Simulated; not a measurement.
# TaN: W on a Ta site

Aim: make a W on a Ta site in a supercell of 32 atoms of TaN, relax it, and find its formation energy, moment and surroundings.

Program: an electronic-structure code. Level of theory: DFT PBE, scalar-relativistic, plane waves, PAW. These are calculated values, not measurements.

3 further runs of the same task are left out: 3 set aside as unsound or not needed.

### 1 Starting point

It takes space group P-6m2 (No. 187, hexagonal). Conventional cell: a = 2.950 Å, b = 2.950 Å, c = 2.898 Å, α = 90.00°, β = 90.00°, γ = 120.00°. Ta (site symmetry -6m2) is surrounded by 6 N at 2.24 Å. N (site symmetry -6m2) has 6 Ta at 2.24 Å in its first shell of neighbours.

As a file:

```
Ta N
1.0
     2.95018    0.00000    0.00000
    -1.47509    2.55493    0.00000
     0.00000    0.00000    2.89777
Ta N
1 1
Direct
  0.33333 0.66667 0.50000
  0.00000 0.00000 0.00000
```

It is the result of an earlier relaxation at this level (volume 10.92 Å³/atom; gap on the mesh: none (metal)).

### 2 Host supercell without the defect

The input, input.yaml:

```yaml
crystal:
  lattice:
    - [4.4252770195, 2.5549348784, -5.7955432031]
    - [4.4252770195, 2.5549348784, 5.7955432031]
    - [-1.4750923398, -7.6648046353, 0.0]
  atoms:
    - { symbol: Ta, position: [0.9583333333, 0.2083333333, 0.5] }
    - { symbol: Ta, position: [0.3333333333, 0.0833333333, 0.25] }
    - { symbol: Ta, position: [0.0833333333, 0.3333333333, 0.25] }
    - { symbol: Ta, position: [0.8333333333, 0.5833333333, 0.25] }
    - { symbol: Ta, position: [0.8333333333, 0.0833333333, 0.75] }
    - { symbol: Ta, position: [0.7083333333, 0.4583333333, 0.5] }
    - { symbol: Ta, position: [0.4583333333, 0.7083333333, 0.5] }
    - { symbol: Ta, position: [0.2083333333, 0.9583333333, 0.5] }
    - { symbol: Ta, position: [0.4583333333, 0.2083333333, 0.0] }
    - { symbol: Ta, position: [0.2083333333, 0.4583333333, 0.0] }
    - { symbol: Ta, position: [0.9583333333, 0.7083333333, 0.0] }
    - { symbol: Ta, position: [0.5833333333, 0.8333333333, 0.25] }
    - { symbol: Ta, position: [0.5833333333, 0.3333333333, 0.75] }
    - { symbol: Ta, position: [0.3333333333, 0.5833333333, 0.75] }
    - { symbol: Ta, position: [0.0833333333, 0.8333333333, 0.75] }
    - { symbol: Ta, position: [0.7083333333, 0.9583333333, 0.0] }
    - { symbol: "N", position: [0.875, 0.875, 0.25] }
    - { symbol: "N", position: [0.25, 0.75, 0.0] }
    - { symbol: "N", position: [0.0, 0.0, 0.0] }
    - { symbol: "N", position: [0.75, 0.25, 0.0] }
    - { symbol: "N", position: [0.75, 0.75, 0.5] }
    - { symbol: "N", position: [0.625, 0.125, 0.25] }
    - { symbol: "N", position: [0.375, 0.375, 0.25] }
    - { symbol: "N", position: [0.125, 0.625, 0.25] }
    - { symbol: "N", position: [0.375, 0.875, 0.75] }
    - { symbol: "N", position: [0.125, 0.125, 0.75] }
    - { symbol: "N", position: [0.875, 0.375, 0.75] }
    - { symbol: "N", position: [0.5, 0.5, 0.0] }
    - { symbol: "N", position: [0.5, 0.0, 0.5] }
    - { symbol: "N", position: [0.25, 0.25, 0.5] }
    - { symbol: "N", position: [0.0, 0.5, 0.5] }
    - { symbol: "N", position: [0.625, 0.625, 0.75] }
basis:
  ecutwfc: 420
  xc_grid: 2
kpoints:
  mp_grid: { grid: [5, 5, 5], shift: [0.0, 0.0, 0.0] }
hamiltonian:
  xc: pbe
scf:
  occupations: { method: gaussian, width: 0.1 }
output:
  forces: true
  stress: true
  eigenvalues: true
  write_density: true
  write_potential: true
  elf: true
  volumetric_format: npy
```

Launch:

```console
$ dft run input.yaml --threads 4 --pin off --max-ram 10240MiB --backend cpu --events-out ev --progress --plain --runs-dir out
```

The program printed:

```text
Warning: RAYON_NUM_THREADS=4 ignored (pool sized by the plan → 4); use --threads N
Engine: dft, aarch64-unknown-linux-gnu
Pseudopotentials: kind: paw
Pseudopotential: Ta, paw, valence charge 13, recommended cutoff 420 eV (normal), Ta.paw
Pseudopotential: N, paw, valence charge 5, recommended cutoff 420 eV (normal), N.paw
Functional definition: PBE
  parameter kappa = 0.804
  parameter beta = 0.06672455060314922
  exchange = pbe_x(kappa = kappa, mu = beta*pi^2/3)
  correlation = pbe_c(beta = beta)
Crystal: 32 atoms, lattice volume = 349.473 Å³
Basis set: ecut = 420 eV, 6825 PW (Γ), exchange–correlation on 108×108×108 points (8 copies of the dense FFT grid, shifted against one another)
Bands: 176, of which v1, the nominal top of the filled ones, is band 144 counted from 1 (143 counted from 0)
Symmetry: 64 space group operations
Space group: P-6m2 (ITA 187), of the structure as read, at distance tolerance 7.0e-5 Å
k-points: 27 of 125 (time reversal used)
Non-local potential: Ta, projectors of the file, l = 0: 3, l = 1: 2, l = 2: 2, l = 3: 1
Non-local potential: N, projectors of the file, l = 0: 2, l = 1: 2, l = 2: 1
PAW form: soft (Blöchl's): semilocal exchange-correlation on the pseudo side does not see the compensation charge
PAW one-centre angular grid: Ta, 590 points (default); XC on 64 Gauss nodes
PAW one-centre angular grid: N, 110 points (default); XC on 64 Gauss nodes
Initial density: superposition of atomic densities (neutral atoms: chi_scale 0, normalization atom), corrected by the library's trained network
Initial wavefunctions: pseudopotential atomic-orbital guess
Functional: x = pbe(κ = 0.804, μ = 0.2195149727645171), c = pbe(β = 0.06672455060314922)
SCF iter   1: F=—  HF=-165096.452901 eV  |F-HF|=—  |Δ(HF+E_count)|=         —  Δρ=7.89e-3  dr2=9.38e-2  ethr=1.77e-3  ⟨swp⟩=6.0  Hψ=18492  notcnv=0  defer=7
preconditioner: auto → Kerker (q_TF=auto, 2.642 Å⁻¹)  [metal: Δε(μ)=0.074 eV  Ē_g=9.649 eV  σ=0.100 eV  W_gap=0.38  n_scr=104 (ndim 8)  ℏωp=25.1 eV  f_vac=0.000  D(μ)=1.12/eV (n_scr^D=0)]
SCF iter   2: F=—  HF=-165096.466041 eV  |F-HF|=—  |Δ(HF+E_count)|=   1.31e-2  Δρ=4.57e-3  dr2=3.22e-2  ethr=3.26e-5  ⟨swp⟩=1.9  Hψ=5874  notcnv=0  defer=9
SCF iter   3: F=—  HF=-165096.475630 eV  |F-HF|=—  |Δ(HF+E_count)|=   9.59e-3  Δρ=1.30e-3  dr2=6.27e-3  ethr=1.12e-5  ⟨swp⟩=2.0  Hψ=5556  notcnv=0  defer=9
SCF iter   4: F=—  HF=-165096.474753 eV  |F-HF|=—  |Δ(HF+E_count)|=   8.77e-4  Δρ=3.98e-4  dr2=3.83e-4  ethr=2.18e-6  ⟨swp⟩=2.0  Hψ=6117  notcnv=0  defer=9
SCF iter   5: F=—  HF=-165096.474833 eV  |F-HF|=—  |Δ(HF+E_count)|=   7.93e-5  Δρ=9.28e-5  dr2=2.63e-5  ethr=1.33e-7  ⟨swp⟩=2.0  Hψ=5797  notcnv=0  defer=9
SCF iter   6: F=—  HF=-165096.474480 eV  |F-HF|=—  |Δ(HF+E_count)|=   3.53e-4  Δρ=1.82e-5  dr2=1.14e-6  ethr=9.12e-9  ⟨swp⟩=2.0  Hψ=6222  notcnv=0  defer=9
SCF iter   7: F=-165096.474480 eV  HF=-165096.474480 eV  |F-HF|=1.92e-8  |Δ(HF+E_count)|=   1.14e-8  Δρ=3.30e-6  dr2=3.99e-8  ethr=3.47e-11  ⟨swp⟩=13.8  Hψ=34171  notcnv=0
SCF 1 converged in 7 iterations: F = -165096.474480 eV  dr2 = 3.99e-8
SCF converged after 7 iterations
Free energy (F): -165096.474480 eV
Harris-Foulkes:  -165096.474480 eV  (|F-HF|=1.92e-8)
Internal energy: -165096.469002 eV  (E = F + TS)
E sigma→0 (E₀):  -165096.471741 eV
Entropy (-TS):   -0.005478 eV (-0.171 meV/atom)
Fermi energy:    19.969271 eV
--- Per-component energies (eV) ---
  E_band       = -913.282941
  E_kinetic    = 7980.369269
  E_local      = -9791.539199  (includes V_loc(G=0)·N_el)
  E_nonlocal   = 953.227384
  E_hartree    = 3290.343139
  E_xc         = -4477.189907
  E_vxc        = -4515.259456  (∫ρ·V_xc dr)
  E_paw        = -136385.893142  (= ΣΔE_a)
  E_vpaw       = -2120.764530  (= ΣTr[D̂ρ^β])
  E_aug_tail   = 0.003361  (compensation charges beyond the density's cutoff)
  E_ewald      = -26665.789907
  E_smearing   = -0.005478  (= −TS)
  E_closure    = 0.000000  (closes the sum)
  Σ components = -165096.474480   (vs F -165096.474480, Δ=0.00e0)
--- Forces (eV/Å), atoms counted from 1 ---
  atom   1  Ta    -0.00006232    -0.00003598    -0.00000000
  atom   2  Ta    -0.00006232    -0.00003598     0.00000000
  atom   3  Ta    -0.00006232    -0.00003598     0.00000000
  atom   4  Ta    -0.00006232    -0.00003598     0.00000000
  atom   5  Ta    -0.00006232    -0.00003598    -0.00000000
  atom   6  Ta    -0.00006232    -0.00003598    -0.00000000
  atom   7  Ta    -0.00006232    -0.00003598    -0.00000000
  atom   8  Ta    -0.00006232    -0.00003598     0.00000000
  atom   9  Ta    -0.00006232    -0.00003598     0.00000000
  atom  10  Ta    -0.00006232    -0.00003598     0.00000000
  atom  11  Ta    -0.00006232    -0.00003598     0.00000000
  atom  12  Ta    -0.00006232    -0.00003598    -0.00000000
  atom  13  Ta    -0.00006232    -0.00003598    -0.00000000
  atom  14  Ta    -0.00006232    -0.00003598     0.00000000
  atom  15  Ta    -0.00006232    -0.00003598     0.00000000
  atom  16  Ta    -0.00006232    -0.00003598    -0.00000000
  atom  17  N      0.00006233     0.00003599    -0.00000000
  atom  18  N      0.00006233     0.00003599    -0.00000000
  atom  19  N      0.00006233     0.00003599    -0.00000000
  atom  20  N      0.00006233     0.00003599    -0.00000000
  atom  21  N      0.00006233     0.00003599    -0.00000000
  atom  22  N      0.00006233     0.00003599    -0.00000000
  atom  23  N      0.00006233     0.00003599    -0.00000000
  atom  24  N      0.00006233     0.00003599    -0.00000000
  atom  25  N      0.00006233     0.00003599    -0.00000000
  atom  26  N      0.00006233     0.00003599    -0.00000000
  atom  27  N      0.00006233     0.00003599    -0.00000000
  atom  28  N      0.00006233     0.00003599    -0.00000000
  atom  29  N      0.00006233     0.00003599    -0.00000000
  atom  30  N      0.00006233     0.00003599    -0.00000000
  atom  31  N      0.00006233     0.00003599    -0.00000000
  atom  32  N      0.00006233     0.00003599     0.00000000
  max |Σ_I F_I| component: 2.66e-7 eV/Å
--- Stress (GPa, compression-positive) ---
        0.014671       0.004069      -0.000000
        0.004069       0.009972      -0.000000
        0.000000       0.000000      -0.025557
  P = ⅓ Tr σ = -0.0003 GPa (-0.003 kbar)
--- Band table (eV; the first three rows and the last of 27) ---
  k-point 0: bands = ["-48.5367", "-48.4894", "-48.4644", "-48.4644", "-48.4644", "-48.4598", "-48.4598", "-48.4598", "-48.4598", "-48.4598", "-48.4598", "-48.4598", "-48.4598", "-48.4194", "-48.4194", "-48.4194", "-15.7645", "-15.6184", "-15.5148", "-15.5148", "-15.5143", "-15.4571", "-15.4391", "-15.4391", "-15.2912", "-15.2912", "-15.2748", "-15.2748", "-15.2748", "-15.2748", "-15.2748", "-15.2748", "-15.2748", "-15.2748", "-15.1833", "-15.1833", "-15.1833", "-15.1833", "-15.1833", "-15.1833", "-15.1833", "-15.1833", "-15.0500", "-15.0500", "-14.9401", "-14.9401", "-14.8863", "-14.8520", "-14.8065", "-14.8065", "-14.8065", "-14.8065", "-14.8065", "-14.8065", "-14.8065", "-14.8065", "-14.7590", "-14.7497", "-14.7497", "-14.7496", "-14.6287", "-14.6285", "-14.5524", "-14.5522", "2.2862", "4.1936", "4.1936", "4.1936", "4.1936", "4.1936", "4.1936", "4.1936", "4.1936", "4.2305", "4.3060", "4.3060", "4.5001", "4.5237", "4.5237", "4.8195", "10.6882", "11.7414", "12.3139", "12.3139", "12.4739", "12.4739", "12.6966", "12.9668", "12.9668", "12.9668", "12.9668", "12.9668", "12.9668", "12.9668", "12.9668", "13.1737", "13.1737", "13.8056", "14.0397", "14.0397", "14.0397", "14.0397", "14.0397", "14.0397", "14.0397", "14.0397", "14.3399", "14.8096", "14.9602", "14.9602", "15.0666", "15.0666", "15.4415", "15.4415", "15.4672", "15.4672", "15.4672", "15.4672", "15.4672", "15.4672", "15.4672", "15.4672", "15.8018", "15.8238", "15.8238", "16.2479", "16.2479", "16.5285", "16.7889", "17.0187", "18.3965", "18.3965", "18.3965", "18.3965", "18.3965", "18.3965", "18.3965", "18.3965", "18.8115", "18.8115", "18.8714", "18.8714", "19.5549", "19.8682", "19.8683", "21.1413", "21.1413", "21.5890", "21.5890", "21.8023", "21.8023", "21.8023", "21.8023", "21.8023", "21.8023", "21.8023", "21.8023", "22.0521", "22.2850", "22.9183", "23.2456", "23.2456", "23.4211", "23.4211", "23.4211", "23.4211", "23.4211", "23.4211", "23.4211", "23.4211", "23.4562", "23.4562", "23.8847", "23.8849", "23.8920", "23.9247"]
[... 3 lines left out ...]
```

Wall time 81 s (4 threads of Arm Neoverse V1, shared host); peak memory 2.1 GiB.

Density in a lattice plane of the grid's cell (edges 7.73 and 7.73 Å, at 0.000 of the third edge), which holds Ta and N.

Values in e/Å³, 12 rows by 12 columns:
```
1.50 0.51 0.25 0.30 0.17 0.09 0.15 0.68 4.38 4.16 0.59 0.76
0.81 0.29 0.52 1.45 0.61 0.17 0.23 0.37 0.72 0.53 0.30 0.59
4.46 0.77 1.49 3.54 1.37 0.30 0.32 0.23 0.14 0.18 0.53 4.16
4.38 0.56 0.75 1.41 0.49 0.25 0.29 0.17 0.09 0.14 0.72 4.38
0.50 0.29 0.58 0.78 0.28 0.51 1.41 0.61 0.17 0.23 0.37 0.68
0.18 0.52 4.09 4.35 0.70 1.46 3.57 1.41 0.29 0.32 0.23 0.15
0.15 0.69 4.28 4.17 0.52 0.76 1.46 0.51 0.25 0.30 0.17 0.09
0.23 0.37 0.61 0.46 0.29 0.52 0.70 0.28 0.49 1.37 0.61 0.17
0.32 0.23 0.15 0.18 0.46 4.17 4.35 0.78 1.41 3.54 1.45 0.30
0.31 0.17 0.09 0.15 0.61 4.28 4.09 0.58 0.75 1.49 0.52 0.25
1.45 0.61 0.17 0.23 0.37 0.69 0.52 0.29 0.56 0.77 0.29 0.51
3.49 1.45 0.31 0.32 0.23 0.15 0.18 0.50 4.38 4.46 0.81 1.50
```
Columns run along the first of these edges and rows up along the second, over one cell in 12 and 12 even steps from the bottom left corner. Atoms in the plane (fractional): Ta at (0.46, 0.21), Ta at (0.21, 0.46), Ta at (0.96, 0.71), Ta at (0.71, 0.96), N at (0.25, 0.75), N at (0.00, 0.00), N at (0.75, 0.25), N at (0.50, 0.50).

ELF in the same plane.

Ten even steps from '0' (0.00) to '9' (0.83):
```
798423443100002740583598
974213442000113787962489
211248986312564455422222
741489689635898311122367
783595059635787311112784
583598788423443100102840
962479874223442000123787
422222221247886312564455
122367741488689635897310
112784782595159635787311
102840582598788423443100
123787862478874213442000
564455422222221247886312
898310122367741488789635
787310112784782595059635
443100002840582598798423
442000122787872489974213
986312564455422222211247
789635898310122377741489
059635787311112785783595
```
Columns run along the first of these edges and rows up along the second, over one cell in 24 and 20 even steps from the bottom left corner. Atoms in the plane (fractional): Ta at (0.46, 0.21), Ta at (0.21, 0.46), Ta at (0.96, 0.71), Ta at (0.71, 0.96), N at (0.25, 0.75), N at (0.00, 0.00), N at (0.75, 0.25), N at (0.50, 0.50).

Both are smooth fields of the valence electrons: close to the nuclei they are not physical.

Maxima of ELF outside the ion cores: 0.84 in the shell around N, 0.7 Å from N; 0.83 beside N, off the lines to its neighbours, 0.7 Å from N; 0.82 between the atoms, 1.7 Å from Ta.

The supercell's rows, in vectors of the relaxed cell: 2 1 -2; 2 1 2; -2 -3 0.

### 3 Making the defect

The atom at (0.958, 0.208, 0.500) of the supercell is replaced. The other atoms start on their ideal sites. Its neighbours are 6 N at 2.24 Å.

### 4 Relaxation at the host's cell

Edit input.yaml of step 2 so:

```diff
@@ -6,3 +6,3 @@
   atoms:
-    - { symbol: Ta, position: [0.9583333333, 0.2083333333, 0.5] }
+    - { symbol: W, position: [0.9583333333, 0.2083333333, 0.5] }
     - { symbol: Ta, position: [0.3333333333, 0.0833333333, 0.25] }
@@ -49,7 +49,7 @@
   forces: true
-  stress: true
+  stress: false
   eigenvalues: true
-  write_density: true
-  write_potential: true
-  elf: true
-  volumetric_format: npy
+relax:
+  adjacent_minimum: "off"
+  f_tol: 0.025
+  max_steps: 45
```

Launch:

```console
$ dft run input.yaml --threads 4 --pin off --max-ram 10240MiB --backend cpu --events-out ev --progress --plain --runs-dir out
```

The program printed, cut to the lines that bear on the results:

```text
Warning: RAYON_NUM_THREADS=4 ignored (pool sized by the plan → 4); use --threads N
[...]
[... 1 set-up line as earlier in the session ...]
Pseudopotential: W, paw, valence charge 14, recommended cutoff 420 eV (normal), W.paw
[... 3 set-up lines as earlier in the session ...]
[...]
Crystal: 32 atoms, lattice volume = 349.473 Å³
Basis set: ecut = 420 eV, 6825 PW (Γ), exchange–correlation on 108×108×108 points (8 copies of the dense FFT grid, shifted against one another)
Bands: 177, of which v1, the nominal top of the filled ones, is band 145 counted from 1 (144 counted from 0)
Symmetry: 4 space group operations
Space group: Fmm2 (ITA 42), of the structure as read, at distance tolerance 7.0e-5 Å
k-points: 27 of 125 (time reversal used)
[...]
relax step   5: F+E_penalty+E_count = -165547.25435758 eV  Δ(F+E_penalty+E_count) = -6.140e-5 eV  max|allowed force component| = 2.416e-3 eV/Å  Δτ_max = 0.0011 Å  (6 SCF iters, accepted)
SCF converged after 6 iterations
Free energy (F): -165547.254358 eV
[...]
E sigma→0 (E₀):  -165547.246492 eV
Entropy (-TS):   -0.015730 eV (-0.492 meV/atom)
Fermi energy:    20.498439 eV
[...]
--- Forces (eV/Å), atoms counted from 1 ---
  atom   1  W      0.00241582     0.00139477    -0.00000000
  atom   2  Ta     0.00053489     0.00017249    -0.00014203
  atom   3  Ta     0.00006522     0.00103407     0.00000000
  atom   4  Ta     0.00053489     0.00017249     0.00014203
  atom   5  Ta     0.00024896     0.00147571     0.00000000
  atom   6  Ta    -0.00126629    -0.00073109    -0.00074041
  atom   7  Ta    -0.00083502    -0.00048210     0.00000000
  atom   8  Ta    -0.00126629    -0.00073109     0.00074041
[...]
--- Band table (eV; the first three rows and the last of 27) ---
```

### 5 More of the same log: W on a Ta site (d), charge +0, atoms relaxed at the host's cell

Output, continued, cut to the lines that bear on the results:

```text
[...]
--- Relaxed structure (5 steps of the walk, 5 accepted, 0 SCFs on fresh bases) ---
  F+E_penalty+E_count = -165547.25435758 eV   max|allowed force component| = 2.416e-3 eV/Å
  atoms:
    - { symbol: W, position: [0.9582284487035705, 0.2082284487035705, 0.4999999999999999] }
    - { symbol: Ta, position: [0.3330359164544169, 0.08323181443587706, 0.25000450069716773] }
    - { symbol: Ta, position: [0.08341624694968602, 0.33341624694968597, 0.2506763727995982] }
    - { symbol: Ta, position: [0.8332318144358772, 0.5830359164544172, 0.25000450069716795] }
    - { symbol: Ta, position: [0.833896854512643, 0.08389685451264295, 0.749975306446239] }
    - { symbol: Ta, position: [0.7084733966239996, 0.4581459438287889, 0.49999999999999983] }
    - { symbol: Ta, position: [0.45837499649816876, 0.7083749964981689, 0.49999999999999983] }
[...]
    - { symbol: N, position: [0.6272605044951218, 0.12483931694458711, 0.2513995074092672] }
    - { symbol: N, position: [0.37466966697374327, 0.3751854352746773, 0.24976751106012837] }
    - { symbol: N, position: [0.12518543527467726, 0.6246696669737432, 0.24976751106012832] }
    - { symbol: N, position: [0.37541792421454895, 0.8749021559136148, 0.7502324889398715] }
    - { symbol: N, position: [0.12343980953531992, 0.12586099708585458, 0.7486004925907326] }
    - { symbol: N, position: [0.8758609970858544, 0.3734398095353198, 0.7486004925907326] }
    - { symbol: N, position: [0.4996911520159293, 0.5005280352311645, 0.00021217880494966979] }
    - { symbol: N, position: [0.4998832625887426, 0.00012529130991101312, 0.4999999999999999] }
    - { symbol: N, position: [0.2479380540454977, 0.2504532008996741, 0.4999999999999999] }
    - { symbol: N, position: [0.0004532008996741277, 0.49793805404549774, 0.4999999999999999] }
    - { symbol: N, position: [0.6249021559136148, 0.6254179242145488, 0.7502324889398715] }
```

Wall time 6.1 min (4 threads of Arm Neoverse V1, shared host); peak memory 2.3 GiB.

Relaxation path:

```
step  energy from step 1 (eV/cell)  largest force component (eV/Å)
   1                        0.0000                          0.2707
   2                       -0.0032                          0.3626
   3                       -0.0188                          0.0769
   4                       -0.0200                          0.0349
   5                       -0.0200                          0.0024
```

Step 1 is the start.

The largest move, 0.02 Å, is shared by several atoms, N30 among them.

### 6 Putting the energies together

| charge | E(defect cell) - E(host) (eV) | formation energy (eV) | moment over the host's (μB) | largest move (Å) | neighbours |
| --- | --- | --- | --- | --- | --- |
| 0 | -450.775 | 1.80 | 0.00 | 0.02 | 6 N at 2.22 Å |

Atoms are taken from and returned to the elements' standard states: Ta -9932.250 eV, W -10384.825 eV an atom at this level.

### 7 Outcome

| quantity | value |
| --- | --- |
| formation energy, neutral | 1.80 eV |
| nearest atoms after relaxation, one image of each, neutral | 6 N at 2.22 Å |

The neutral defect costs 1.80 eV against the elements. Spin polarisation was off in the neutral run, so a moment could not show there. A cell of 32 sites leaves finite-size errors of tenths of an eV, or more where the defect fills or empties host bands. A distortion of lower symmetry was not tried. Spin-orbit coupling is left out for Ta, W. The final runs have no spin polarisation, so a magnetic state may lie lower.
